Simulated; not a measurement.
# GaPN (quartet): trial inputs and their diagnosis at a displaced geometry (v1)

3 inputs are run for GaPN (quartet) as typed; the log has to tell whether the result can be used and what must change.

The runs use an electronic-structure code, Gaussian basis; the settings change from run to run.

35 further runs of the same task are left out: 8 for a known fault of the program, 12 that didn't finish, 15 set aside as unsound or not needed. Runs told in other sessions of the task aren't counted.

## (1) What is computed

The geometry is a PBE0/def2-TZVP stationary point (not a proven minimum) with its atoms shifted at random (size 0.040 Å). No spin-orbit coupling is included. The filled d shell of Ga may be among the frozen orbitals whatever the setting's name suggests.

3 atoms, charge 0, spin multiplicity 4.

Atoms are counted from 1 here; the program's logs count them from 0.

Bond lengths: N1–Ga2 1.825 Å, Ga2–P3 2.133 Å. Angles: N1–Ga2–P3 177.5°.

## (2) Input 1

in.yaml

```yaml
crystal:
  periodic: [false, false, false]
  atoms:
    - {symbol: N, position_ang: [-0.015433, -0.009008, -1.927260]}
    - {symbol: Ga, position_ang: [-0.016266, -0.025151, -0.102013]}
    - {symbol: P, position_ang: [0.031698, 0.034159, 2.029273]}
basis:
  gaussian: {orbitals: STO-3G}
magnetization: {spin_polarized: true, initial_magnetization: 11}
correlation: {method: bccd, electrons: outside_noble_gas}
```

Started as:

```sh
> dft run in.yaml --threads 1 --pin off --events-out ev --progress --plain --max-ram 2393MiB
```

The log of the run:

```text
Functional definition: HF
  name "HF"
  cite "Fock, Z. Phys. 61, 126 (1930) doi:10.1007/BF01340294"
  parent pbe
  exchange = exact_x
  correlation = 0
341 factors; integrals over basis functions are off by at most 3.7e-5 eV
mean field evaluation 1: about -62337.4060 eV, gradient 1.1e1 eV
mean field evaluation 2: about -62337.5711 eV, gradient 1.1e1 eV
mean field evaluation 4: about -62338.5305 eV, gradient 6.7e-1 eV
mean field evaluation 8: about -62338.5391 eV, gradient 9.7e-7 eV
mean field evaluation 16: about -62338.5391 eV, gradient 3.1e-2 eV
mean field evaluation 32: about -62338.5391 eV, gradient 9.6e-4 eV
mean field evaluation 64: about -62338.5391 eV, gradient 3.0e-4 eV
mean field evaluation 96: about -62338.3617 eV, gradient 1.3e-3 eV
mean field evaluation 128: about -62338.1843 eV, gradient 4.6e-3 eV
mean field -62338.53909815 eV, -2290.8990572774 hartree, gradient 1.1e-6 eV, S^2 35.750000; 12 other end points of the search recorded, 0 dependent functions left out
determinant -62338.53909815 eV, -2290.8990572774 hartree, with singles and doubles -62338.53909815 eV, -2290.8990572774 hartree
determinant -62338.36172575 eV, -2290.8925389622 hartree, with singles and doubles -62338.36172575 eV, -2290.8925389622 hartree
determinant -62338.36141303 eV, -2290.8925274698 hartree, with singles and doubles -62338.36141303 eV, -2290.8925274698 hartree
determinant -62338.18430828 eV, -2290.8860189904 hartree, with singles and doubles -62338.18430828 eV, -2290.8860189904 hartree
determinant -62338.53909815 eV, -2290.8990572774 hartree, with singles and doubles -62338.53909815 eV, -2290.8990572774 hartree
determinant -62338.36172575 eV, -2290.8925389622 hartree, with singles and doubles -62338.36172575 eV, -2290.8925389622 hartree
determinant -62338.36141303 eV, -2290.8925274698 hartree, with singles and doubles -62338.36141303 eV, -2290.8925274698 hartree
determinant -62338.18430828 eV, -2290.8860189904 hartree, with singles and doubles -62338.18430828 eV, -2290.8860189904 hartree
20 core orbitals not correlated, not the lowest: weight in the atoms' cores, before any rotation towards them, 0.416 or more for the frozen orbitals, at most 0.383 for the correlated occupied ones
reference -62338.53909815 eV, -2290.8990572774 hartree; 12, 1 occupied and 0, 11 virtual orbitals, 341 factors
second order 0.00000000 eV of doubles, -0.00000000 eV of singles
cycle   1  -0.00000000 eV  change  -4.5e-17 eV  update  2.3e-10
Total energy: -62338.53909815 eV, -2290.8990572774 hartree
```

Wall time 2.7 s (1 thread of AMD EPYC 7R43, shared host).

**Diagnosis.** The run converged, which proves nothing about the input. Far too many unpaired electrons are asked for. Its energy belongs to the state of multiplicity 12, not to the quartet that was meant. Fix: set initial_magnetization to that of the wanted state.

## (3) Input 2

in.yaml

```yaml
crystal:
  periodic: [false, false, false]
  atoms:
    - {symbol: N, position_ang: [-0.015433, -0.009008, -1.927260]}
    - {symbol: Ga, position_ang: [-0.016266, -0.025151, -0.102013]}
    - {symbol: P, position_ang: [0.031698, 0.034159, 2.029273]}
basis:
  gaussian: {orbitals: cc-pVDZ}
magnetization: {spin_polarized: false, initial_magnetization: 3}
correlation: {method: fic_mrcisd_q, electrons: valence, active_space: {window: {electrons: 5, orbitals: 5}, states: [{multiplicity: 4, weights: [-1, 1]}]}}
accuracy: high
scf: {lower_state_search: off}
```

The command is unchanged.

The log of the run:

```text
Error: set 0 asks for 2 states and needs as many positive weights; it has [-1.0, 1.0]
```

Wall time 0.06 s (1 thread of AMD EPYC 7R43, shared host).

What is wrong: The run was refused. The list of states asked for (weights, spin or count) can't be met. To mend it, mend what the message names.

## (4) Input 3

in.yaml

```yaml
crystal:
  periodic: [false, false, false]
  atoms:
    - {symbol: N, position_ang: [-0.015433, -0.009008, -1.927260]}
    - {symbol: Ga, position_ang: [-0.016266, -0.025151, -0.102013]}
    - {symbol: P, position_ang: [0.031698, 0.034159, 2.029273]}
basis:
  gaussian: {orbitals: cc-pVDZ}
magnetization: {spin_polarized: false, initial_magnetization: 7}
correlation: {method: mp2, electrons: outside_noble_gas}
output: {forces: true}
```

The command is unchanged.

The log of the run:

```text
Functional definition: HF
  name "HF"
  cite "Fock, Z. Phys. 61, 126 (1930) doi:10.1007/BF01340294"
  parent pbe
  exchange = exact_x
  correlation = 0
652 factors; integrals over basis functions are off by at most 6.7e-4 eV
mean field evaluation 1: about -63076.8801 eV, gradient 1.0e1 eV
mean field evaluation 2: about -63076.8961 eV, gradient 1.0e1 eV
mean field evaluation 4: about -63078.0838 eV, gradient 1.4e0 eV
mean field evaluation 8: about -63078.2412 eV, gradient 1.2e0 eV
mean field evaluation 16: about -63078.3226 eV, gradient 2.3e-6 eV
mean field evaluation 32: about -63078.2992 eV, gradient 1.2e0 eV
mean field evaluation 64: about -63078.3089 eV, gradient 2.9e-1 eV
mean field evaluation 96: about -63078.3226 eV, gradient 4.6e-2 eV
mean field evaluation 128: about -63076.2111 eV, gradient 4.7e0 eV
mean field evaluation 160: about -63078.3090 eV, gradient 1.7e-1 eV
mean field evaluation 192: about -63078.3226 eV, gradient 1.6e-5 eV
mean field -63078.32262203 eV, -2318.0856003370 hartree, gradient 2.3e-6 eV, S^2 15.750000; 14 other end points of the search recorded, 0 dependent functions left out
mean field evaluation 224: about -63078.5789 eV, gradient 5.4e-2 eV
mean field evaluation 256: about -63078.5586 eV, gradient 7.1e-2 eV
20 core orbitals not correlated, not the lowest: weight in the atoms' cores, before any rotation towards them, 0.735 or more for the frozen orbitals, at most 0.322 for the correlated occupied ones
reference -63078.32262203 eV, -2318.0856003370 hartree; 10, 3 occupied and 29, 36 virtual orbitals, 652 factors
second order -5.13037685 eV of doubles, -0.15962679 eV of singles
the calculation of the forces begins
Total energy: -63083.61262568 eV, -2318.2800043852 hartree
Atom 0 at    -0.015433    -0.009008    -1.927260 Å, force     0.030388     0.119274    -8.716813 eV/Å
Atom 1 at    -0.016266    -0.025151    -0.102013 Å, force    -0.215379    -0.356182     1.501699 eV/Å
Atom 2 at     0.031698     0.034159     2.029273 Å, force     0.184991     0.236907     7.215114 eV/Å
Dipole moment:     0.013528     0.022752    -0.141142 e Å
```

Run time: 21 s. Hardware: 1 thread of AMD EPYC 7R43, shared host.

Diagnosis: The run converged, which proves nothing about the input. Far too many unpaired electrons are asked for. Its energy belongs to the state of multiplicity 8, not to the quartet that was meant. Cure: set initial_magnetization to that of the wanted state.

## (5) How the runs ended

```
input                  level      ended                                                               cause    time
    1     BCCD on UHF/STO-3G  converged                       far too many unpaired electrons are asked for   2.7 s
    2  MRCISD+Q(5,5)/cc-pVDZ    refused  the list of states asked for (weights, spin or count) can't be met  0.06 s
    3    MP2 on ROHF/cc-pVDZ  converged                       far too many unpaired electrons are asked for    21 s
```

2 converged, 1 refused. The input that converges on a wrong geometry or spin is the dangerous one: no error points at it, so geometry and ⟨S²⟩ have to be checked.
